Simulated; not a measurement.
# TaO (quartet): PBE, BLYP, r2SCAN, B97M-V, PBE0, B3LYP over vertical spin and charge gaps, def2-QZVPP

Aim: run TaO (quartet) with these functionals over vertical spin and charge gaps, and hold them against the top wave-function level at the same points.

Method: def2-QZVPP, all electrons in the functionals; program: unnamed code, Gaussian basis.

The runs, in order: PBE, BLYP, r2SCAN, B97M-V, PBE0, B3LYP, at charge 0, quartet; charge 0, doublet; charge 0, sextet; charge 1, triplet; charge 1, quintet.

### 1 What is computed

The geometry is a PBE0/def2-TZVP stationary point (not a proven minimum). No spin-orbit coupling is included. Elements past krypton take def2 core potentials.

2 atoms, charge 0, spin multiplicity 4.

Atoms are counted from 1 here; the program's logs count them from 0.

Bond lengths: Ta1–O2 1.699 Å.

No dispersion term is added; B97M-V holds VV10 nonlocal correlation. B3LYP takes the VWN-RPA correlation.

The geometry shown and the zero of energy belong to the point charge 0, quartet. The yardstick, UCCSD(T), and other wave-function levels (R restricted, U unrestricted, valence and pair active spaces) come from earlier runs.

### 2 PBE, charge 0, quartet

Contents of in.yaml:

```yaml
crystal:
  periodic: [false, false, false]
  atoms:
    - {symbol: Ta, position_ang: [0.000000, 0.000000, 0.000000]}
    - {symbol: O, position_ang: [0.000000, 0.000000, 1.698600]}
basis:
  gaussian: {orbitals: "def2-QZVPP.json"}
magnetization: {spin_polarized: true, initial_magnetization: 3}
hamiltonian: {xc: {name: PBE}}
output: {orbitals: {seedname: orbitals}}
```

Run with:

```sh
$ dft run in.yaml --threads 2 --pin off --events-out ev --progress --plain --max-ram 24576MiB --backend cuda --devices 0, --max-vram 18GiB
```

The log of the run, cut to the lines that bear on the results:

```text
Functional definition: PBE
  name "PBE"
  cite "Perdew, Burke & Ernzerhof, Phys. Rev. Lett. 77, 3865 (1996) doi:10.1103/PhysRevLett.77.3865"
  parent pbe
[...]
568 factors; their error is unknown
[...]
mean field -3596.92389182 eV, -132.1845149418 hartree, gradient 2.9e-5 eV, S^2 3.766685; 8 other end points of the search recorded, 0 dependent functions left out
reference -3596.92393404 eV, -132.1845164935 hartree; 12, 9 occupied and 126, 129 virtual orbitals, 568 factors
Total energy: -3596.92393404 eV, -132.1845164935 hartree
```

Wall time 10 s (1 × H100 (card shared with other runs) with 2 threads of AMD EPYC 7R13, shared host); peak host memory 0.78 GiB.

From the report: ⟨S²⟩ of the determinant 3.767 (pure quartet: 3.75).

### 3 PBE, charge 0, doublet

in.yaml: that of step 2 with these lines changed.

```diff
@@ -7,3 +7,3 @@
   gaussian: {orbitals: "def2-QZVPP.json"}
-magnetization: {spin_polarized: true, initial_magnetization: 3}
+magnetization: {spin_polarized: true, initial_magnetization: 1}
 hamiltonian: {xc: {name: PBE}}
```

Launched as before.

The log of the run, cut to the lines that bear on the results:

```text
Functional definition: PBE
  name "PBE"
  cite "Perdew, Burke & Ernzerhof, Phys. Rev. Lett. 77, 3865 (1996) doi:10.1103/PhysRevLett.77.3865"
  parent pbe
[...]
568 factors; their error is unknown
[...]
mean field -3597.15567385 eV, -132.1930327743 hartree, gradient 6.4e-6 eV, S^2 1.056004; 17 other end points of the search recorded, 0 dependent functions left out
reference -3597.15571106 eV, -132.1930341418 hartree; 11, 10 occupied and 127, 128 virtual orbitals, 568 factors
Total energy: -3597.15571106 eV, -132.1930341418 hartree
```

Run time: 41 s. Hardware: 1 × H100 (card shared with other runs) with 2 threads of AMD EPYC 7R13, shared host; peak host memory 0.79 GiB.

From the report: ⟨S²⟩ of the determinant 1.056 (pure doublet: 0.75).

From charge 0, quartet: -5.3 kcal/mol.

### 4 PBE, charge 0, sextet

in.yaml: that of step 3 with these lines changed.

```diff
@@ -7,3 +7,3 @@
   gaussian: {orbitals: "def2-QZVPP.json"}
-magnetization: {spin_polarized: true, initial_magnetization: 1}
+magnetization: {spin_polarized: true, initial_magnetization: 5}
 hamiltonian: {xc: {name: PBE}}
```

The command is unchanged.

The log of the run, cut to the lines that bear on the results:

```text
Functional definition: PBE
  name "PBE"
  cite "Perdew, Burke & Ernzerhof, Phys. Rev. Lett. 77, 3865 (1996) doi:10.1103/PhysRevLett.77.3865"
  parent pbe
[...]
568 factors; their error is unknown
[...]
mean field -3591.29852768 eV, -131.9777866228 hartree, gradient 3.0e-6 eV, S^2 8.753418; 10 other end points of the search recorded, 0 dependent functions left out
reference -3591.29857141 eV, -131.9777882298 hartree; 13, 8 occupied and 125, 130 virtual orbitals, 568 factors
Total energy: -3591.29857141 eV, -131.9777882298 hartree
```

It took 19 s on 1 × H100 (card shared with other runs) with 2 threads of AMD EPYC 7R13, shared host; peak host memory 0.8 GiB.

From the report: ⟨S²⟩ of the determinant 8.753 (pure sextet: 8.75).

From charge 0, quartet: +129.7 kcal/mol.

### 5 PBE, charge 1, triplet

in.yaml: that of step 4 with these lines changed.

```diff
@@ -7,3 +7,4 @@
   gaussian: {orbitals: "def2-QZVPP.json"}
-magnetization: {spin_polarized: true, initial_magnetization: 5}
+total_charge: 1
+magnetization: {spin_polarized: true, initial_magnetization: 2}
 hamiltonian: {xc: {name: PBE}}
```

Same command.

The log of the run, cut to the lines that bear on the results:

```text
Functional definition: PBE
  name "PBE"
  cite "Perdew, Burke & Ernzerhof, Phys. Rev. Lett. 77, 3865 (1996) doi:10.1103/PhysRevLett.77.3865"
  parent pbe
[...]
568 factors; their error is unknown
[...]
mean field -3589.39402662 eV, -131.9077974998 hartree, gradient 2.1e-5 eV, S^2 2.012908; 3 other end points of the search recorded, 0 dependent functions left out
reference -3589.39406351 eV, -131.9077988552 hartree; 11, 9 occupied and 127, 129 virtual orbitals, 568 factors
Total energy: -3589.39406351 eV, -131.9077988552 hartree
```

It took 18 s on 1 × H100 (card shared with other runs) with 2 threads of AMD EPYC 7R13, shared host; peak host memory 0.77 GiB.

From the report: ⟨S²⟩ of the determinant 2.013 (pure triplet: 2.00).

From charge 0, quartet: +173.6 kcal/mol.

### 6 PBE, charge 1, quintet

in.yaml: that of step 5 with these lines changed.

```diff
@@ -8,3 +8,3 @@
 total_charge: 1
-magnetization: {spin_polarized: true, initial_magnetization: 2}
+magnetization: {spin_polarized: true, initial_magnetization: 4}
 hamiltonian: {xc: {name: PBE}}
```

The command is unchanged.

The log of the run, cut to the lines that bear on the results:

```text
Functional definition: PBE
  name "PBE"
  cite "Perdew, Burke & Ernzerhof, Phys. Rev. Lett. 77, 3865 (1996) doi:10.1103/PhysRevLett.77.3865"
  parent pbe
[...]
568 factors; their error is unknown
[...]
mean field -3585.00708053 eV, -131.7465802043 hartree, gradient 4.3e-6 eV, S^2 6.002988; 15 other end points of the search recorded, 0 dependent functions left out
reference -3585.00711854 eV, -131.7465816013 hartree; 12, 8 occupied and 126, 130 virtual orbitals, 568 factors
Total energy: -3585.00711854 eV, -131.7465816013 hartree
```

Wall time 15 s (1 × H100 (card shared with other runs) with 2 threads of AMD EPYC 7R13, shared host); peak host memory 0.79 GiB.

From the report: ⟨S²⟩ of the determinant 6.003 (pure quintet: 6.00).

From charge 0, quartet: +274.8 kcal/mol.

### 7 BLYP, charge 0, quartet

Contents of in.yaml:

```yaml
crystal:
  periodic: [false, false, false]
  atoms:
    - {symbol: Ta, position_ang: [0.000000, 0.000000, 0.000000]}
    - {symbol: O, position_ang: [0.000000, 0.000000, 1.698600]}
basis:
  gaussian: {orbitals: "def2-QZVPP.json"}
magnetization: {spin_polarized: true, initial_magnetization: 3}
hamiltonian: {xc: {name: BLYP}}
```

The command is unchanged.

The log of the run, cut to the lines that bear on the results:

```text
Functional definition: BLYP
  name "BLYP"
  cite "Becke, Phys. Rev. A 38, 3098 (1988) doi:10.1103/PhysRevA.38.3098"
  cite "Lee, Yang & Parr, Phys. Rev. B 37, 785 (1988) doi:10.1103/PhysRevB.37.785"
[...]
568 factors; their error is unknown
[...]
mean field -3597.54619454 eV, -132.2073841448 hartree, gradient 2.9e-5 eV, S^2 3.759159; 9 other end points of the search recorded, 0 dependent functions left out
reference -3597.54644111 eV, -132.2073932064 hartree; 12, 9 occupied and 126, 129 virtual orbitals, 568 factors
Total energy: -3597.54644111 eV, -132.2073932064 hartree
```

It took 16 s on 1 × H100 (card shared with other runs) with 2 threads of AMD EPYC 7R13, shared host; peak host memory 0.78 GiB.

From the report: ⟨S²⟩ of the determinant 3.759 (pure quartet: 3.75).

### 8 BLYP, charge 0, doublet

in.yaml: that of step 7 with these lines changed.

```diff
@@ -7,3 +7,3 @@
   gaussian: {orbitals: "def2-QZVPP.json"}
-magnetization: {spin_polarized: true, initial_magnetization: 3}
+magnetization: {spin_polarized: true, initial_magnetization: 1}
 hamiltonian: {xc: {name: BLYP}}
```

The command is unchanged.

The log of the run, cut to the lines that bear on the results:

```text
Functional definition: BLYP
  name "BLYP"
  cite "Becke, Phys. Rev. A 38, 3098 (1988) doi:10.1103/PhysRevA.38.3098"
  cite "Lee, Yang & Parr, Phys. Rev. B 37, 785 (1988) doi:10.1103/PhysRevB.37.785"
[...]
568 factors; their error is unknown
[...]
mean field -3598.07795685 eV, -132.2269260493 hartree, gradient 1.1e-6 eV, S^2 0.765385; 14 other end points of the search recorded, 0 dependent functions left out
reference -3598.07819839 eV, -132.2269349260 hartree; 11, 10 occupied and 127, 128 virtual orbitals, 568 factors
Total energy: -3598.07819839 eV, -132.2269349260 hartree
```

Wall time 31 s (1 × H100 (card shared with other runs) with 2 threads of AMD EPYC 7R13, shared host); peak host memory 0.78 GiB.

From the report: ⟨S²⟩ of the determinant 0.765 (pure doublet: 0.75).

From charge 0, quartet: -12.3 kcal/mol.

### 9 BLYP, charge 0, sextet

in.yaml: that of step 8 with these lines changed.

```diff
@@ -7,3 +7,3 @@
   gaussian: {orbitals: "def2-QZVPP.json"}
-magnetization: {spin_polarized: true, initial_magnetization: 1}
+magnetization: {spin_polarized: true, initial_magnetization: 5}
 hamiltonian: {xc: {name: BLYP}}
```

The command is unchanged.

The log of the run, cut to the lines that bear on the results:

```text
Functional definition: BLYP
  name "BLYP"
  cite "Becke, Phys. Rev. A 38, 3098 (1988) doi:10.1103/PhysRevA.38.3098"
  cite "Lee, Yang & Parr, Phys. Rev. B 37, 785 (1988) doi:10.1103/PhysRevB.37.785"
[...]
568 factors; their error is unknown
[...]
mean field -3591.79586636 eV, -131.9960634819 hartree, gradient 8.2e-6 eV, S^2 8.752217; 10 other end points of the search recorded, 0 dependent functions left out
reference -3591.79611761 eV, -131.9960727154 hartree; 13, 8 occupied and 125, 130 virtual orbitals, 568 factors
Total energy: -3591.79611761 eV, -131.9960727154 hartree
```

Wall time 21 s (1 × H100 (card shared with other runs) with 2 threads of AMD EPYC 7R13, shared host); peak host memory 0.79 GiB.

From the report: ⟨S²⟩ of the determinant 8.752 (pure sextet: 8.75).

From charge 0, quartet: +132.6 kcal/mol.

### 10 BLYP, charge 1, triplet

in.yaml: that of step 9 with these lines changed.

```diff
@@ -7,3 +7,4 @@
   gaussian: {orbitals: "def2-QZVPP.json"}
-magnetization: {spin_polarized: true, initial_magnetization: 5}
+total_charge: 1
+magnetization: {spin_polarized: true, initial_magnetization: 2}
 hamiltonian: {xc: {name: BLYP}}
```

The command is unchanged.

The log of the run, cut to the lines that bear on the results:

```text
Functional definition: BLYP
  name "BLYP"
  cite "Becke, Phys. Rev. A 38, 3098 (1988) doi:10.1103/PhysRevA.38.3098"
  cite "Lee, Yang & Parr, Phys. Rev. B 37, 785 (1988) doi:10.1103/PhysRevB.37.785"
[...]
568 factors; their error is unknown
[...]
mean field -3590.25518372 eV, -131.9394444392 hartree, gradient 4.9e-5 eV, S^2 2.007346; 2 other end points of the search recorded, 0 dependent functions left out
reference -3590.25542686 eV, -131.9394533745 hartree; 11, 9 occupied and 127, 129 virtual orbitals, 568 factors
Total energy: -3590.25542686 eV, -131.9394533745 hartree
```

Run time: 15 s. Hardware: 1 × H100 (card shared with other runs) with 2 threads of AMD EPYC 7R13, shared host; peak host memory 0.78 GiB.

From the report: ⟨S²⟩ of the determinant 2.007 (pure triplet: 2.00).

From charge 0, quartet: +168.1 kcal/mol.

### 11 BLYP, charge 1, quintet

in.yaml: that of step 10 with these lines changed.

```diff
@@ -8,3 +8,3 @@
 total_charge: 1
-magnetization: {spin_polarized: true, initial_magnetization: 2}
+magnetization: {spin_polarized: true, initial_magnetization: 4}
 hamiltonian: {xc: {name: BLYP}}
```

Same command.

The log of the run, cut to the lines that bear on the results:

```text
Functional definition: BLYP
  name "BLYP"
  cite "Becke, Phys. Rev. A 38, 3098 (1988) doi:10.1103/PhysRevA.38.3098"
  cite "Lee, Yang & Parr, Phys. Rev. B 37, 785 (1988) doi:10.1103/PhysRevB.37.785"
[...]
568 factors; their error is unknown
[...]
mean field -3585.73721801 eV, -131.7734122620 hartree, gradient 7.6e-6 eV, S^2 6.001959; 13 other end points of the search recorded, 0 dependent functions left out
reference -3585.73745993 eV, -131.7734211522 hartree; 12, 8 occupied and 126, 130 virtual orbitals, 568 factors
Total energy: -3585.73745993 eV, -131.7734211522 hartree
```

Wall time 23 s (1 × H100 (card shared with other runs) with 2 threads of AMD EPYC 7R13, shared host); peak host memory 0.79 GiB.

From the report: ⟨S²⟩ of the determinant 6.002 (pure quintet: 6.00).

From charge 0, quartet: +272.3 kcal/mol.

### 12 r2SCAN, charge 0, quartet

Contents of in.yaml:

```yaml
crystal:
  periodic: [false, false, false]
  atoms:
    - {symbol: Ta, position_ang: [0.000000, 0.000000, 0.000000]}
    - {symbol: O, position_ang: [0.000000, 0.000000, 1.698600]}
basis:
  gaussian: {orbitals: "def2-QZVPP.json"}
magnetization: {spin_polarized: true, initial_magnetization: 3}
hamiltonian: {xc: {name: r2SCAN}}
```

Launched as before.

The log of the run, cut to the lines that bear on the results:

```text
Functional definition: r2SCAN
  name "r2SCAN"
  cite "Furness, Kaplan, Ning, Perdew & Sun, J. Phys. Chem. Lett. 11, 8208 (2020) doi:10.1021/acs.jpclett.0c02405"
  cite "Furness, Kaplan, Ning, Perdew & Sun, J. Phys. Chem. Lett. 11, 9248 (2020) doi:10.1021/acs.jpclett.0c03077"
  parent r2scan
[...]
568 factors; their error is unknown
[...]
mean field -3597.88329524 eV, -132.2197723673 hartree, gradient 2.0e-5 eV, S^2 3.775533; 9 other end points of the search recorded, 0 dependent functions left out
reference -3597.88331267 eV, -132.2197730078 hartree; 12, 9 occupied and 126, 129 virtual orbitals, 568 factors
Total energy: -3597.88331267 eV, -132.2197730078 hartree
```

Wall time 15 s (1 × H100 (card shared with other runs) with 2 threads of AMD EPYC 7R13, shared host); peak host memory 0.83 GiB.

From the report: ⟨S²⟩ of the determinant 3.776 (pure quartet: 3.75).

### 13 r2SCAN, charge 0, doublet

in.yaml: that of step 12 with these lines changed.

```diff
@@ -7,3 +7,3 @@
   gaussian: {orbitals: "def2-QZVPP.json"}
-magnetization: {spin_polarized: true, initial_magnetization: 3}
+magnetization: {spin_polarized: true, initial_magnetization: 1}
 hamiltonian: {xc: {name: r2SCAN}}
```

The command is unchanged.

The log of the run, cut to the lines that bear on the results:

```text
Functional definition: r2SCAN
  name "r2SCAN"
  cite "Furness, Kaplan, Ning, Perdew & Sun, J. Phys. Chem. Lett. 11, 8208 (2020) doi:10.1021/acs.jpclett.0c02405"
  cite "Furness, Kaplan, Ning, Perdew & Sun, J. Phys. Chem. Lett. 11, 9248 (2020) doi:10.1021/acs.jpclett.0c03077"
  parent r2scan
[...]
568 factors; their error is unknown
[...]
mean field -3598.00801332 eV, -132.2243556722 hartree, gradient 1.7e-5 eV, S^2 1.333857; 13 other end points of the search recorded, 0 dependent functions left out
reference -3598.00803405 eV, -132.2243564338 hartree; 11, 10 occupied and 127, 128 virtual orbitals, 568 factors
Total energy: -3598.00803405 eV, -132.2243564338 hartree
```

It took 17 s on 1 × H100 (card shared with other runs) with 2 threads of AMD EPYC 7R13, shared host; peak host memory 0.82 GiB.

From the report: ⟨S²⟩ of the determinant 1.334 (pure doublet: 0.75). The determinant is far from a pure spin state, so its energy mixes those of several spin states (harmless only where they are near-degenerate, as at dissociation).

From charge 0, quartet: -2.9 kcal/mol.

(Part 1 of 3 ends here.)
